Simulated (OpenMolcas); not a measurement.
# Pa⁴⁺ among point charges: CASSCF and CASPT2 levels and susceptibility

How does a field of 6 point charges split the states of Pa⁴⁺, and what χT follows?

Program: OpenMolcas 26.06. Level of theory: state-averaged CASSCF and CASPT2, spin-orbit coupling by RASSI with atomic mean-field integrals. These are calculated values, not measurements, unless marked.

### Step 1. Starting point

```
Species                           : Pa⁴⁺ (protactinium, Z = 91, 87 electrons)
Basis                             : ANO-RCC-VTZP [9s8p6d4f2g1h], 120 functions
Scalar Hamiltonian                : DKH2, point nucleus
Inactive shells                   : 1s 2s 2p 3s 3p 3d 4s 4p 4d 4f 5s 5p 5d 6s 6p
Active space                      : 1 electron in 7 orbitals (5f)
Some configurations of this space : 5f
Orbitals                          : optimised for the highest spin of each parity, averaged over all roots
```

Outer shells as boxes (Hund's rule):

5f
```
5f [↑ ][  ][  ][  ][  ][  ][  ]
```

The ion sits among 6 point charges of -2 e arranged as a trigonal antiprism (D3d), 2.77 Å from the ion, with a polar angle of 50.4° against the regular 54.74°.

Each step is its own input file, run in one work folder so that later steps find the files of earlier ones. Labels, J, g values, rates, χT and fits are worked out afterwards by a script from the matrices that RASSI stores. The input lists half of the charges; inversion (Group=XYZ) makes the rest.

### Step 2. Basis and integrals

The input, a.inp:

```
&GATEWAY
Coord
1

Pa 0.0 0.0 0.0
Basis=ANO-RCC-VTZP
Group=XYZ
NoMove
AngMom=0.0 0.0 0.0
AMFI
XField
3 Angstrom 0
0.000000 2.132989 1.767275 -2.000000
1.847222 -1.066494 1.767275 -2.000000
1.847222 1.066494 -1.767275 -2.000000
&SEWARD
```

On the command line:

```sh
$ OMP_NUM_THREADS=1 MOLCAS_MEM=2252 MOLCAS_PROJECT=a pymolcas a.inp > a.log
```

The program printed:

```text
Basis set label: PA.ANO-RCC...9S8P6D4F2G1H.

      Electronic valence basis set:
      ------------------
      Associated Effective Charge  91.000000 au
      Associated Actual Charge     91.000000 au
      Nuclear Model: Point charge

      Shell  nPrim  nBasis  Cartesian Spherical Contaminant
         s      27       9        X
         p      24       8        X
         d      18       6                 X
         f      14       4                 X
         g       6       2                 X
         h       3       1                 X
                  Relativistic Douglas-Kroll-Hess integrals:
                    - DKH order of Hamiltonian: 2
                    - DKH order of Properties : 0
                  Atomic mean-field integrals
```

### Step 3. Reference wave functions, doublets of odd parity, 7 roots

The input, a.inp:

```
&RASSCF
FileOrb=start.orb
Symmetry=2
Spin=2
nActEl=1 0 0
Inactive=21 22
Ras2=0 7
CIRoot=7 7 1
SDav=7
CIMx=300
Iter=120 100
PrWF=0.3
OrbListing=Nothing
MaxOrb=0
>>> COPY $Project.JobIph JOB001
```

On the command line:

```sh
$ OMP_NUM_THREADS=1 MOLCAS_MEM=2252 MOLCAS_PROJECT=a pymolcas a.inp > a.log
```

start.orb holds the contracted functions of the basis, ordered by shell, or the orbitals of the step before.

The program printed, cut to the lines that bear on the results:

```text
[...]
      Number of active orbitals                  7
[...]
      Spin quantum number                      0.5
[...]
      Active orbitals                            0   7
[...]
      Number of CSFs                             7
      Number of root(s) required                 7
[...]
      Convergence after  9 iterations
[...]
      Natural orbitals and occupation numbers for root  1
      sym 2:   1.000000  -0.000000   0.000000  -0.000000  -0.000000  -0.000000   0.000000
      Natural orbitals and occupation numbers for root  2
      sym 2:   0.000000   0.000000   0.000000  -0.000000   0.000000   0.000000   1.000000
      Natural orbitals and occupation numbers for root  3
      sym 2:   0.000000   0.000000   0.000000  -0.000000   1.000000   0.000000   0.000000
::    RASSCF root number  1 Total energy: -27184.60667597
::    RASSCF root number  2 Total energy: -27184.60545706
::    RASSCF root number  3 Total energy: -27184.59879170
::    RASSCF root number  4 Total energy: -27184.59879169
::    RASSCF root number  5 Total energy: -27184.59624075
::    RASSCF root number  6 Total energy: -27184.59548298
::    RASSCF root number  7 Total energy: -27184.59548296
```

### Step 4. State interaction with spin-orbit coupling

The input, a.inp:

```
&RASSI
NrOfJobIphs=1 7
1 2 3 4 5 6 7
IphNames
JOB001
EJob
SpinOrbit
DIPRint=1.0
SOCoupling=1000.0
Subsets=2
Property=9
'ANGMOM' 1 'ANGMOM' 2 'ANGMOM' 3 'MLTPL  1' 1 'MLTPL  1' 2 'MLTPL  1' 3
'AMFI' 1 'AMFI' 2 'AMFI' 3
SOProperty=3
'ANGMOM' 1 'ANGMOM' 2 'ANGMOM' 3
```

The program printed, cut to the lines that bear on the results:

```text
SPIN-FREE ENERGIES:
  (Shifted by EMIN (a.u.) =     -27184.6066759692)
 SF State       Relative EMIN(au)   Rel lowest level(eV)    D:o, cm**(-1)      L_eff
     1             0.0000000000        0.0000000000              0.0000         3.0
     2             0.0012189106        0.0331682480            267.5200         3.0
     3             0.0078842700        0.2145419171           1730.3973         3.0
     4             0.0078842756        0.2145420693           1730.3985         3.0
     5             0.0104352213        0.2839568386           2290.2664         3.0
     6             0.0111929907        0.3045767926           2456.5775         3.0
     7             0.0111930043        0.3045771636           2456.5805         3.0
     Dipole printing threshold changed to   1.00000000E+00
Eigenvalues of complex Hamiltonian:
   -----------------------------------
  (Shifted by EMIN (a.u.) =     -27184.6066759692)
 SO State       Relative EMIN(au)   Rel lowest level(eV)    D:o, cm**(-1)     J-value
     1            -0.0147507283        0.0000000000              0.0000         1.3
     2            -0.0147507283        0.0000000000              0.0000         1.3
     3            -0.0071932112        0.2056505173           1658.6833         2.1
     4            -0.0071932112        0.2056505173           1658.6833         2.1
     5            -0.0070835195        0.2086353798           1682.7578         2.4
     6            -0.0070835195        0.2086353798           1682.7578         2.4
     7             0.0133721928        0.7652636678           6172.2677         1.6
     8             0.0133721928        0.7652636678           6172.2677         1.6
     9             0.0199635196        0.9446228092           7618.8968         2.9
    10             0.0199635196        0.9446228092           7618.8968         2.9
    11             0.0221486611        1.0040835384           8098.4799         3.2
[...]
```

Time for these steps: 4.4 s (1 thread, shared host).

States without spin-orbit coupling:

| state | degeneracy | E (cm-1) | free-ion L (%) |
| --- | --- | --- | --- |
| 2A2 | 1 | 0 | F (100) |
| 2A1 | 1 | 268 | F (100) |
| 2E | 2 | 1730 | F (100) |
| 2A2 | 1 | 2290 | F (100) |
| 2E | 2 | 2457 | F (100) |

With spin-orbit coupling:

| E (cm-1) | Degeneracy | Label | 2S+1 | J | abs mJ (%) | g |
| --- | --- | --- | --- | --- | --- | --- |
| 0.0 | 2 | E1/2 | 2 | 2.51 | 5/2 (93) | 0.13 0.13 3.79 |
| 1659 | 2 | E3/2 | 2 | 2.50 | 3/2 (100) | 0.00 0.00 2.55 |
| 1683 | 2 | E1/2 | 2 | 2.51 | 1/2 (92) | 0.55 2.43 2.43 |
| 6172 | 2 | E1/2 | 2 | 3.49 | 7/2 (93) | 0.55 0.55 7.45 |
| 7619 | 2 | E1/2 | 2 | 3.49 | 5/2 (65) | 0.58 0.58 3.12 |
| 8098 | 2 | E3/2 | 2 | 3.50 | 3/2 (100) | 0.00 0.00 3.41 |
| 8363 | 2 | E1/2 | 2 | 3.50 | 1/2 (62) | 1.09 3.43 3.43 |

Principal g values are given for doublets only; a zero marks a field direction without first-order Zeeman splitting.

Powder χT (cm³ K/mol): 0.45 at 2 K, 0.45 at 5 K, 0.45 at 10 K, 0.46 at 20 K, 0.47 at 50 K, 0.48 at 100 K, 0.49 at 150 K, 0.51 at 200 K, 0.52 at 250 K, 0.54 at 300 K.

Orbitals of the lowest block (energies include the constant potential of the surroundings):

| shell | space | energy (hartree) | mean occupation | ⟨r²⟩ (bohr²) |
| --- | --- | --- | --- | --- |
| 1s | inactive | -4148.6269 | 2.000 | 0.000241 |
| 2s | inactive | -779.2352 | 2.000 | 0.00396 |
| 2p | inactive | -655.9343 | 6.000 | 0.00350 |
| 3s | inactive | -198.4728 | 2.000 | 0.0258 |
| 3p | inactive | -163.4651 | 6.000 | 0.0273 |
| 3d | inactive | -129.9252 | 10.000 | 0.0230 |
| 4s | inactive | -51.1977 | 2.000 | 0.120 |
| 4p | inactive | -39.5009 | 6.000 | 0.138 |
| 4d | inactive | -26.6647 | 10.000 | 0.152 |
| 4f | inactive | -13.2084 | 14.000 | 0.153 |
| 5s | inactive | -11.0900 | 2.000 | 0.527 |
| 5p | inactive | -7.3685 | 6.000 | 0.658 |
| 5d | inactive | -3.0094 | 10.000 | 0.927 |
| 5f | RAS2 |  | 1.000 | 2.25 |
| 6s | inactive | -1.0593 | 2.000 | 2.53 |
| 6p | inactive | -0.0083 | 6.000 | 3.50 |

### Step 5. CASPT2: IPEA 0.25, imaginary shift 0.1 (closed shells correlated: 6s 6p)

The input, a.inp:

```
>>> COPY JOB001 $Project.JobIph
&CASPT2
Multistate=7 1 2 3 4 5 6 7
NoMult
Frozen=20 19
IPEA=0.25
Imaginary=0.1
MaxIter=60
WThr=0.0 0.3 0.05
PrWF=0.5
NoMix
```

The program printed:

```text
Orbital specifications:
      -----------------------

      Symmetry species                           1   2
                                                ag  au
      Frozen orbitals                           20  19
      Inactive orbitals                          1   3
      Active orbitals                            0   7
      Secondary orbitals                        36  34
      Deleted orbitals                           0   0
      Number of basis functions                 57  63
Type of calculation                        SS-CASPT2
      Fock operator                              state-specific
      IPEA shift                                 0.25
      Real shift                                 0.00
      Imaginary shift                            0.10
      The input orbitals will be transformed to quasi-canonical
Reference energy:      -27184.6066759692
      E2 (Non-variational):      -0.1965542504
      Shift correction:          -0.0001616368
      E2 (Variational):          -0.1967158873
      Total energy:          -27184.8033918565
      Residual norm:              0.0000001501
      Reference weight:           0.95032
      Contributions to the CASPT2 correlation energy
      Active & Virtual Only:          0.0000000001
      One Inactive Excited:          -0.0449144337
      Two Inactive Excited:          -0.1516398168
Reference energy:      -27184.6054570586
      E2 (Non-variational):      -0.1958941332
      Shift correction:          -0.0001579005
      E2 (Variational):          -0.1960520338
      Total energy:          -27184.8015090924
      Residual norm:              0.0000001575
      Reference weight:           0.95081
      Contributions to the CASPT2 correlation energy
      Active & Virtual Only:          0.0000000000
      One Inactive Excited:          -0.0442714830
      Two Inactive Excited:          -0.1516226502
::    CASPT2 Root  1     Total energy: -27184.80339186
::    CASPT2 Root  2     Total energy: -27184.80150909
::    CASPT2 Root  3     Total energy: -27184.79608814
::    CASPT2 Root  4     Total energy: -27184.79621225
::    CASPT2 Root  5     Total energy: -27184.79256379
::    CASPT2 Root  6     Total energy: -27184.79245941
::    CASPT2 Root  7     Total energy: -27184.79216885
```

This run: 4.5 s of run time, 1 thread, shared host.

SS-CASPT2: lowest energy less the reference's lowest, -0.1967 hartree; reference weights 0.950 to 0.951.

Spin-free states, with their symmetry labels:

| state | degeneracy | E (cm-1) | free-ion L (%) |
| --- | --- | --- | --- |
| 2A2 | 1 | 0 | F (100) |
| 2A1 | 1 | 413 | F (100) |
| 2E | 2 | 1589 | F (100) |
| 2A2 | 1 | 2376 | F (100) |
| 2E | 2 | 2431 | F (100) |

With spin-orbit coupling:

| E (cm-1) | Degeneracy | Label | 2S+1 | J | abs mJ (%) | g |
| --- | --- | --- | --- | --- | --- | --- |
| 0 | 2 | E1/2 | 2 | 2.51 | 5/2 (91) | 0.14 0.14 3.72 |
| 1530 | 2 | E3/2 | 2 | 2.50 | 3/2 (100) | 0.00 0.00 2.55 |
| 1640 | 2 | E1/2 | 2 | 2.51 | 1/2 (91) | 0.45 2.41 2.41 |
| 6190 | 2 | E1/2 | 2 | 3.49 | 7/2 (91) | 0.75 0.75 7.31 |
| 7510 | 2 | E1/2 | 2 | 3.49 | 5/2 (68) | 0.22 0.22 3.21 |
| 7980 | 2 | E3/2 | 2 | 3.50 | 3/2 (100) | 0.00 0.00 3.40 |
| 8340 | 2 | E1/2 | 2 | 3.50 | 1/2 (65) | 0.83 3.58 3.58 |

Powder χT (cm³ K/mol): 0.43 at 2 K, 0.44 at 5 K, 0.44 at 10 K, 0.44 at 20 K, 0.45 at 50 K, 0.47 at 100 K, 0.48 at 150 K, 0.50 at 200 K, 0.52 at 250 K, 0.53 at 300 K.

### Step 6. The methods side by side

A. CASSCF
B. SS-CASPT2, IPEA 0.25, imaginary shift 0.1 (closed shells correlated: 6s 6p)

| method | ground state | first state of that spin (cm-1) | first gap with spin-orbit (cm-1) | χT at 300 K |
| --- | --- | --- | --- | --- |
| A | 2A2 | 2A1 267.5 | 1658.7 | 0.54 |
| B | 2A2 | 2A1 413.2 | 1526.8 | 0.53 |

### Step 7. Outcome

| quantity | value |
| --- | --- |
| method | SS-CASPT2, IPEA 0.25, imaginary shift 0.1 (closed shells correlated: 6s 6p) |
| spin-free ground state | 2A2, 1-fold in its orbital part |
| first state of the same spin within the active space | 2A1 at 413 cm⁻¹ |
| lowest level | 2-fold E1/2, g = 0.14, 0.14, 3.72 |
| next level | 1526.8 cm⁻¹ |
| χT at 300 K | 0.53 cm³ K/mol |
| effective moment at 300 K | 2.06 μB |

Cost by method:

| method | time of its own steps | time with the reference |
| --- | --- | --- |
| A. CASSCF | 4.4 s | 4.4 s |
| B. SS-CASPT2, IPEA 0.25, imaginary shift 0.1, +6s 6p | 4.5 s | 8.9 s |

Times are of one thread on a shared host.

In words: The spin-free ground state (2A2) comes to 100 % from free-ion F terms and keeps the highest spin of the shell. CASPT2 does not keep the components of a term degenerate, and the means are used. Point charges carry no covalency, so the field is a model and not that of real ligands.

Of two timed runs behind this, the shorter needed 4.4 s of wall time and the longer 4.5 s, on one thread (processor not recorded).
